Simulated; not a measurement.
# HfH2 (singlet): trial inputs and their diagnosis at angle H2–Hf1–H3 = 91.2°

3 inputs are run for HfH2 (singlet) as typed; the log has to tell whether the result can be used and what must change.

Computed with an electronic-structure code, Gaussian basis. Level: the settings change from run to run.

19 further runs of the same task are left out: 14 for a known fault of the program, 4 that didn't finish, 1 set aside as unsound or not needed.

**1. The geometry**

The geometry derives from a PBE0/def2-TZVP stationary point (not a proven minimum). One angle is set to the value named; bond lengths are kept. No spin-orbit coupling is included. Elements past krypton take def2 core potentials.

3 atoms, charge 0, spin multiplicity 1.

Atoms are counted from 1 here; the program's logs count them from 0.

Bond lengths: Hf1–H2 1.912 Å, Hf1–H3 1.912 Å. Angles: H2–Hf1–H3 91.2°.

**2. Attempt 1**

File in.yaml:

```yaml
crystal:
  periodic: [false, false, false]
  atoms:
    - {symbol: Hf, position_ang: [-0.014938, 0.000000, 0.000000]}
    - {symbol: H, position_ang: [1.322678, 0.000000, -1.365929]}
    - {symbol: H, position_ang: [1.322678, 0.000000, 1.365929]}
basis:
  gaussian: {orbitals: def2-SVP}
correlation: {active_space: {window: {electrons: 2, orbitals: 2}, states: [{multiplicity: 1, weights: [0]}]}}
```

On the command line:

```
dft run in.yaml --threads 1 --pin off --events-out ev --progress --plain --max-ram 2393MiB
```

Log:

```text
Error: set 0 asks for 1 states and needs as many positive weights; it has [0.0]
```

Wall time 0.03 s (1 thread of Arm Neoverse V2, shared host).

**Diagnosis.** The run was refused. The list of states asked for (weights, spin or count) can't be met. Cure: mend what the message names.

**3. Attempt 2**

File in.yaml:

```yaml
crystal:
  periodic: [false, false, false]
  atoms:
    - {symbol: Hf, position_ang: [-0.014938, 0.000000, 0.000000]}
    - {symbol: H, position_ang: [1.322678, 0.000000, -1.365929]}
    - {symbol: H, position_ang: [1.322678, 0.000000, 1.365929]}
basis:
  gaussian: {orbitals: def2-TZVP}
correlation: {active_space: {window: {electrons: 2, orbitals: 2}, states: [{multiplicity: 1, irrep: T2g, weights: [1]}]}}
scf: {lower_state_search: off}
```

The command is unchanged.

Log:

```text
Functional definition: HF
  name "HF"
  cite "Fock, Z. Phys. 61, 126 (1930) doi:10.1007/BF01340294"
  parent pbe
  exchange = exact_x
  correlation = 0
these checks for a lower state are left out or cut short: stability, starts, cluster_reference, orbital_swaps, neighbouring_geometries, increment
the irreps are read with x along [0.000, 1.000, 0.000], y along [0.000, 0.000, 1.000] and z along [1.000, 0.000, 0.000] of the geometry given
856 factors; integrals over basis functions are off by at most 1.2e-6 eV
mean field evaluation 1: about -1317.8393 eV, gradient 1.9e1 eV
mean field evaluation 2: about -1317.8393 eV, gradient 1.9e1 eV
mean field evaluation 4: about -1319.6344 eV, gradient 1.8e0 eV
mean field evaluation 8: about -1319.7242 eV, gradient 2.7e-1 eV
mean field -1319.73301323 eV, -48.4992936892 hartree, gradient 1.1e-6 eV, S^2 0.000000; 0 other end points of the search recorded, 0 dependent functions left out
reference -1319.73301323 eV, -48.4992936892 hartree; 7, 7 occupied and 45, 45 virtual orbitals, 856 factors
Error: the irrep T2g is not accepted for these orbitals, which take A1, B1, B2, A2, or 1 to 4
```

Run time: 0.51 s. Hardware: 1 thread of Arm Neoverse V2, shared host.

What is wrong: The run stopped with an error. The symmetry label isn't in the molecule's group. Cure: name an irrep that the log lists.

**4. Attempt 3**

File in.yaml:

```yaml
crystal:
  periodic: [false, false, false]
  atoms:
    - {symbol: Hf, position_ang: [-0.014938, 0.000000, 0.000000]}
    - {symbol: H, position_ang: [1.322678, 0.000000, -1.365929]}
    - {symbol: H, position_ang: [1.322678, 0.000000, 1.365929]}
basis:
  gaussian: {orbitals: def2-SVP}
hamiltonian: {xc: pbe0}
correlation: {method: sc_nevpt2, electrons: outside_noble_gas, active_space: {window: {electrons: 2, orbitals: 2}}}
```

Same command.

Log:

```text
Error: invalid value for `correlation.active_space`: it starts from restricted Hartree–Fock orbitals; set hamiltonian.xc: hf without magnetization.spin_polarized
```

It took 0.03 s on 1 thread of Arm Neoverse V2, shared host.

Diagnosis: The run was refused. An active space is asked on a functional's orbitals. Fix: start from Hartree-Fock.

**5. Summary**

```tsv
attempt	level	ended	cause	time
1	CASSCF(2,2)/def2-SVP	refused	the list of states asked for (weights, spin or count) can't be met	0.03 s
2	CASSCF(2,2)/def2-TZVP	stopped by an error	the symmetry label isn't in the molecule's group	0.51 s
3	NEVPT2(2,2)/def2-SVP	refused	an active space is asked on a functional's orbitals	0.03 s
```

2 refused, 1 stopped by an error.
